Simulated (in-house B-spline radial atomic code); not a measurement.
# Pa³⁰⁺: excited configurations

Wanted: excitation energies of Pa³⁰⁺ as differences of total energies (ΔSCF).

Method: Dirac-Hartree-Fock, average of configuration, Fermi nucleus, basis-set limit. Code: in-house B-spline radial atomic code version 1.

### Step 1. The atom as given

```
element       : protactinium (Z = 91)
charge        : +30
electrons     : 61
configuration : [Kr] 4d10 4f14 5s1
Hamiltonian   : Dirac-Coulomb
nucleus       : Fermi, rms radius 5.700 fm
```

Outer shells as boxes (Hund's rule):

[Kr] 4d10 4f14 5s1
```
[Kr] core
4d [↑↓][↑↓][↑↓][↑↓][↑↓]
4f [↑↓][↑↓][↑↓][↑↓][↑↓][↑↓][↑↓]
5s [↑ ]
```

The boxes draw the filling by Hund's rule, which heavy ions in jj coupling don't follow; these runs average over all states of the configuration.

Input settings:

```ini
Z = 91
electrons = 61.0
configuration = [Kr] 4d10 4f14 5s1
hamiltonian = dirac
method = hf
spin_polarised = False
nucleus = fermi
rms_radius = 5.699522479557397
mass_number = 231
atomic_mass = 231.0358825
speed_of_light = 137.035999084
```

From the earlier run of the reference: total energy -26871.631664 hartree. Levels, eight at most:

| orbital | occupation | energy (eV) | <r> (bohr) |
| --- | --- | --- | --- |
| 4s1/2 | 2 | -2224.98 | 0.3234 |
| 4p1/2 | 2 | -2062.13 | 0.3218 |
| 4p3/2 | 4 | -1835.81 | 0.3545 |
| 4d3/2 | 4 | -1575.86 | 0.3498 |
| 4d5/2 | 6 | -1533.19 | 0.3598 |
| 4f5/2 | 6 | -1192.62 | 0.3441 |
| 4f7/2 | 8 | -1181.53 | 0.3488 |
| 5s1/2 | 1 | -1035.26 | 0.6254 |

### Step 2. [Kr] 4d9 4f14 5s1 9p1

Settings: those of step 1 with these lines changed.

```diff
@@ -2,3 +2,3 @@
 electrons = 61.0
-configuration = [Kr] 4d10 4f14 5s1
+configuration = [Kr] 4d9 4f14 5s1 9p1
 hamiltonian = dirac
```

Main fields of the result record, rounded:

```text
{
  "status": "converged",
  "scf [iteration, energy, orbital gradient]": [
    [1, -26622.3776888, 6.52],
    [2, -26790.2921806, 2.87],
    [3, -26819.3053983, 0.865],
    [4, -26822.3642879, 0.254],
    [5, -26822.625468, 0.109],
    [6, -26822.6790541, 0.00468],
    [7, -26822.6791226, 0.000156],
    [8, -26822.6791227, 4.23e-06],
    [9, -26822.6791227, 3.11e-07]
  ],
  "energy [hartree]": {"total": -26822.6791227, "kinetic": 32668.0173508, "nuclear": -66984.6701789, "coulomb": 7913.89747285, "exact_exchange": -419.923767409},
  "breit [hartree]": {"gaunt": 39.92771, "retardation": -4.192143, "frequency_dependence": -0.9440446},
  "qed [hartree]": {"self_energy": 32.2722, "uehling": -7.920949, "wichmann_kroll": 0.4163211},
  "recoil [hartree]": 0.03675753,
  "total_with_corrections [hartree]": -26763.0832674,
  "orbitals [hartree, bohr; first row names the columns]": [
    ["name", "occ", "eps", "<r>"],
    ["1s1/2", 2.0, -4202.5364, 0.013878],
    ["2s1/2", 2.0, -816.06163, 0.057449],
    ["2p1/2", 2.0, -786.97063, 0.046648],
    ["2p3/2", 4.0, -653.43703, 0.056686],
    ["3s1/2", 2.0, -232.58982, 0.14918],
    ["3p1/2", 2.0, -219.42901, 0.14036],
    ["3p3/2", 4.0, -188.30602, 0.15826],
    ["3d3/2", 4.0, -167.5846, 0.13686],
    ["3d5/2", 6.0, -161.26582, 0.1422],
    ["4s1/2", 2.0, -83.521799, 0.32246],
    ["4p1/2", 2.0, -77.509872, 0.32066],
    ["4p3/2", 4.0, -69.124153, 0.35304],
    ["4d3/2", 3.6, -59.663433, 0.34766],
    ["4d5/2", 5.4, -58.077993, 0.35741],
    ["4f5/2", 6.0, -45.562279, 0.34067],
    ["4f7/2", 8.0, -45.147473, 0.34526],
    ["5s1/2", 1.0, -39.228152, 0.61911],
    ["9p1/2", 0.33333, -8.0517464, 2.8649],
    ["9p3/2", 0.66667, -7.7849066, 2.964]
  ],
  "sum_r [bohr^k]": {"-1": 736.2268, "1": 17.31162, "2": 14.69946},
  "energy_minus_base [hartree]": 48.9525416,
  "energy_minus_base_with_corrections [hartree]": 48.9080873
}
```

Run time: 2.8 s. Hardware: 1 thread, shared host.

energy_minus_base is the energy less that of the reference run.

### Step 3. [Kr] 4d10 4f13 5s1 6f1

Settings: those of step 2 with these lines changed.

```diff
@@ -2,3 +2,3 @@
 electrons = 61.0
-configuration = [Kr] 4d9 4f14 5s1 9p1
+configuration = [Kr] 4d10 4f13 5s1 6f1
 hamiltonian = dirac
```

Main fields:

```text
{
  "status": "converged",
  "scf [iteration, energy, orbital gradient]": [
    [1, -26649.925132, 6.47],
    [2, -26812.0494245, 2.81],
    [3, -26840.9105268, 0.84],
    [4, -26843.9602401, 0.241],
    [5, -26844.2096688, 0.107],
    [6, -26844.2651069, 0.00359],
    [7, -26844.2651529, 0.000121],
    [8, -26844.2651529, 3.23e-06],
    [9, -26844.2651529, 2.14e-07]
  ],
  "energy [hartree]": {"total": -26844.2651529, "kinetic": 32690.8296022, "nuclear": -67060.8583232, "coulomb": 7946.71665361, "exact_exchange": -420.95308549},
  "breit [hartree]": {"gaunt": 39.97536, "retardation": -4.19995, "frequency_dependence": -0.9440067},
  "qed [hartree]": {"self_energy": 32.27151, "uehling": -7.92044, "wichmann_kroll": 0.4162938},
  "recoil [hartree]": 0.03676928,
  "total_with_corrections [hartree]": -26784.6296265,
  "orbitals [hartree, bohr; first row names the columns]": [
    ["name", "occ", "eps", "<r>"],
    ["1s1/2", 2.0, -4201.6872, 0.013878],
    ["2s1/2", 2.0, -815.29596, 0.057456],
    ["2p1/2", 2.0, -786.17883, 0.046654],
    ["2p3/2", 4.0, -652.67426, 0.056696],
    ["3s1/2", 2.0, -232.06969, 0.14922],
    ["3p1/2", 2.0, -218.88976, 0.1404],
    ["3p3/2", 4.0, -187.78964, 0.15831],
    ["3d3/2", 4.0, -167.03701, 0.13676],
    ["3d5/2", 6.0, -160.72781, 0.14208],
    ["4s1/2", 2.0, -83.095001, 0.32248],
    ["4p1/2", 2.0, -77.103353, 0.32068],
    ["4p3/2", 4.0, -68.713676, 0.35303],
    ["4d3/2", 4.0, -59.148287, 0.34791],
    ["4d5/2", 6.0, -57.560825, 0.35771],
    ["4f5/2", 5.5714, -45.146682, 0.34061],
    ["4f7/2", 7.4286, -44.731314, 0.34521],
    ["5s1/2", 1.0, -38.789027, 0.61974],
    ["6f5/2", 0.42857, -16.103545, 1.2567],
    ["6f7/2", 0.57143, -16.042098, 1.2622]
  ],
  "sum_r [bohr^k]": {"-1": 737.0641, "1": 15.6529, "2": 6.93517},
  "energy_minus_base [hartree]": 27.3665113,
  "energy_minus_base_with_corrections [hartree]": 27.3617283
}
```

It took 0.82 s on 1 thread, shared host.

### Step 4. Configuration [Kr] 4d9 4f14 5s1 9g1

Settings: those of step 3 with these lines changed.

```diff
@@ -2,3 +2,3 @@
 electrons = 61.0
-configuration = [Kr] 4d10 4f13 5s1 6f1
+configuration = [Kr] 4d9 4f14 5s1 9g1
 hamiltonian = dirac
```

Main fields:

```text
{
  "status": "converged",
  "scf [iteration, energy, orbital gradient]": [
    [1, -26620.463238, 6.52],
    [2, -26788.6975479, 2.87],
    [3, -26817.5895819, 0.866],
    [4, -26820.6461445, 0.254],
    [5, -26820.908436, 0.109],
    [6, -26820.961923, 0.00476],
    [7, -26820.9619933, 0.000161],
    [8, -26820.9619933, 4.74e-06],
    [9, -26820.9619933, 3.18e-07]
  ],
  "energy [hartree]": {"total": -26820.9619934, "kinetic": 32665.8901345, "nuclear": -66978.1422564, "coulomb": 7911.21601377, "exact_exchange": -419.925885227},
  "breit [hartree]": {"gaunt": 39.92275, "retardation": -4.191401, "frequency_dependence": -0.9438352},
  "qed [hartree]": {"self_energy": 32.27166, "uehling": -7.920912, "wichmann_kroll": 0.4163183},
  "recoil [hartree]": 0.03675486,
  "total_with_corrections [hartree]": -26761.3706601,
  "orbitals [hartree, bohr; first row names the columns]": [
    ["name", "occ", "eps", "<r>"],
    ["1s1/2", 2.0, -4202.6051, 0.013878],
    ["2s1/2", 2.0, -816.11977, 0.057449],
    ["2p1/2", 2.0, -787.03049, 0.046648],
    ["2p3/2", 4.0, -653.49493, 0.056686],
    ["3s1/2", 2.0, -232.63636, 0.14918],
    ["3p1/2", 2.0, -219.47612, 0.14036],
    ["3p3/2", 4.0, -188.35152, 0.15826],
    ["3d3/2", 4.0, -167.63268, 0.13686],
    ["3d5/2", 6.0, -161.31337, 0.14219],
    ["4s1/2", 2.0, -83.559192, 0.32246],
    ["4p1/2", 2.0, -77.547318, 0.32066],
    ["4p3/2", 4.0, -69.161343, 0.35304],
    ["4d3/2", 3.6, -59.701921, 0.34765],
    ["4d5/2", 5.4, -58.116385, 0.35741],
    ["4f5/2", 6.0, -45.601524, 0.34066],
    ["4f7/2", 8.0, -45.186639, 0.34525],
    ["5s1/2", 1.0, -39.266715, 0.61916],
    ["9g7/2", 0.44444, -6.1585945, 3.4391],
    ["9g9/2", 0.55556, -6.1552084, 3.4417]
  ],
  "sum_r [bohr^k]": {"-1": 736.1551, "1": 17.82102, "2": 18.52508},
  "energy_minus_base [hartree]": 50.6696709,
  "energy_minus_base_with_corrections [hartree]": 50.6206947
}
```

Wall time 1.2 s (1 thread, shared host).

### Step 5. Configuration [Kr] 4d9 4f14 5s2

Settings: those of step 4 with these lines changed.

```diff
@@ -2,3 +2,3 @@
 electrons = 61.0
-configuration = [Kr] 4d9 4f14 5s1 9g1
+configuration = [Kr] 4d9 4f14 5s2
 hamiltonian = dirac
```

Main fields:

```text
{
  "status": "converged",
  "scf [iteration, energy, orbital gradient]": [
    [1, -26655.959224, 6.01],
    [2, -26820.3448571, 2.52],
    [3, -26849.651684, 0.777],
    [4, -26852.7147454, 0.253],
    [5, -26852.9731377, 0.0947],
    [6, -26853.0269433, 0.00353],
    [7, -26853.0269933, 0.000157],
    [8, -26853.0269933, 1.22e-05],
    [9, -26853.0269933, 2.36e-07]
  ],
  "energy [hartree]": {"total": -26853.0269933, "kinetic": 32707.2555782, "nuclear": -67127.8319338, "coulomb": 7989.56478604, "exact_exchange": -422.015423838},
  "breit [hartree]": {"gaunt": 39.96361, "retardation": -4.196239, "frequency_dependence": -0.9430114},
  "qed [hartree]": {"self_energy": 32.31079, "uehling": -7.930602, "wichmann_kroll": 0.416799},
  "recoil [hartree]": 0.03680489,
  "total_with_corrections [hartree]": -26793.3688371,
  "orbitals [hartree, bohr; first row names the columns]": [
    ["name", "occ", "eps", "<r>"],
    ["1s1/2", 2.0, -4201.1142, 0.013878],
    ["2s1/2", 2.0, -814.7339, 0.05745],
    ["2p1/2", 2.0, -785.61259, 0.04665],
    ["2p3/2", 4.0, -652.09334, 0.056689],
    ["3s1/2", 2.0, -231.34147, 0.14918],
    ["3p1/2", 2.0, -218.15531, 0.14038],
    ["3p3/2", 4.0, -187.04226, 0.15829],
    ["3d3/2", 4.0, -166.30492, 0.13689],
    ["3d5/2", 6.0, -159.98928, 0.14223],
    ["4s1/2", 2.0, -82.380604, 0.32229],
    ["4p1/2", 2.0, -76.333575, 0.32096],
    ["4p3/2", 4.0, -67.967535, 0.35361],
    ["4d3/2", 3.6, -58.496501, 0.34831],
    ["4d5/2", 5.4, -56.917281, 0.35816],
    ["4f5/2", 6.0, -44.389007, 0.34172],
    ["4f7/2", 8.0, -43.976687, 0.34636],
    ["5s1/2", 2.0, -38.239161, 0.62297]
  ],
  "sum_r [bohr^k]": {"-1": 737.8002, "1": 15.0319, "2": 5.58717},
  "energy_minus_base [hartree]": 18.6046709,
  "energy_minus_base_with_corrections [hartree]": 18.6225177
}
```

Run time: 0.67 s. Hardware: 1 thread, shared host.

### Step 6. [Kr] 4d9 4f14 5s1 9f1

Settings: those of step 5 with these lines changed.

```diff
@@ -2,3 +2,3 @@
 electrons = 61.0
-configuration = [Kr] 4d9 4f14 5s2
+configuration = [Kr] 4d9 4f14 5s1 9f1
 hamiltonian = dirac
```

Main fields:

```text
{
  "status": "converged",
  "scf [iteration, energy, orbital gradient]": [
    [1, -26621.3524567, 6.51],
    [2, -26788.2908166, 2.88],
    [3, -26818.043001, 0.861],
    [4, -26821.1703982, 0.25],
    [5, -26821.4292262, 0.11],
    [6, -26821.4853255, 0.00478],
    [7, -26821.4854018, 0.000154],
    [8, -26821.4854019, 4.26e-06],
    [9, -26821.4854019, 2.6e-07]
  ],
  "energy [hartree]": {"total": -26821.4854019, "kinetic": 32666.4036282, "nuclear": -66979.930905, "coulomb": 7911.9602991, "exact_exchange": -419.918424174},
  "breit [hartree]": {"gaunt": 39.9234, "retardation": -4.191521, "frequency_dependence": -0.9438229},
  "qed [hartree]": {"self_energy": 32.27158, "uehling": -7.920898, "wichmann_kroll": 0.4163175},
  "recoil [hartree]": 0.0367549,
  "total_with_corrections [hartree]": -26761.8935959,
  "orbitals [hartree, bohr; first row names the columns]": [
    ["name", "occ", "eps", "<r>"],
    ["1s1/2", 2.0, -4202.5851, 0.013878],
    ["2s1/2", 2.0, -816.09891, 0.057449],
    ["2p1/2", 2.0, -787.00978, 0.046648],
    ["2p3/2", 4.0, -653.47409, 0.056686],
    ["3s1/2", 2.0, -232.61923, 0.14918],
    ["3p1/2", 2.0, -219.45855, 0.14036],
    ["3p3/2", 4.0, -188.33532, 0.15826],
    ["3d3/2", 4.0, -167.61513, 0.13686],
    ["3d5/2", 6.0, -161.29614, 0.1422],
    ["4s1/2", 2.0, -83.552011, 0.32247],
    ["4p1/2", 2.0, -77.539915, 0.32067],
    ["4p3/2", 4.0, -69.154643, 0.35305],
    ["4d3/2", 3.6, -59.694699, 0.34767],
    ["4d5/2", 5.4, -58.109331, 0.35742],
    ["4f5/2", 6.0, -45.593556, 0.34068],
    ["4f7/2", 8.0, -45.178804, 0.34527],
    ["5s1/2", 1.0, -39.259799, 0.61914],
    ["9f5/2", 0.42857, -6.6894848, 3.2866],
    ["9f7/2", 0.57143, -6.6731678, 3.2951]
  ],
  "sum_r [bohr^k]": {"-1": 736.1748, "1": 17.6724, "2": 17.3001},
  "energy_minus_base [hartree]": 50.1462623,
  "energy_minus_base_with_corrections [hartree]": 50.0977589
}
```

Run time: 1.9 s. Hardware: 1 thread, shared host.

### Step 7. Energies above the reference

| net move | configuration | energy above the reference (eV) | with Breit, QED, recoil (eV) | largest <r> (bohr) |
| --- | --- | --- | --- | --- |
| 4d → 5s | [Kr] 4d9 4f14 5s2 | 506.26 | 506.74 | 0.623 |
| 4f → 6f | [Kr] 4d10 4f13 5s1 6f1 | 744.68 | 744.55 | 1.26 |
| 4d → 9p | [Kr] 4d9 4f14 5s1 9p1 | 1332.07 | 1330.86 | 2.96 |
| 4d → 9f | [Kr] 4d9 4f14 5s1 9f1 | 1364.55 | 1363.23 | 3.30 |
| 4d → 9g | [Kr] 4d9 4f14 5s1 9g1 | 1378.79 | 1377.46 | 3.44 |

Quantum defects of the promoted electron, δ = n − ζ/√(−2ε) with ζ = 31 and ε its orbital energy in hartree:

| promotion | δ |
| --- | --- |
| 4f → 6f | 0.532 |
| 4d → 9p | 1.188 |
| 4d → 9f | 0.519 |
| 4d → 9g | 0.166 |

**Reading.** The lowest of them is 4d → 5s at 506.26 eV and the highest 4d → 9g at 1378.79 eV. 3 of them lie more than 2 % above the ionisation threshold that Koopmans' theorem gives (1035.26 eV), where such states can decay by emitting an electron. Two partly filled shells share a symmetry and can mix in the average, which may lower the energy, for: 4f → 6f. These are averages over configurations, without correlation, not spectroscopic levels.
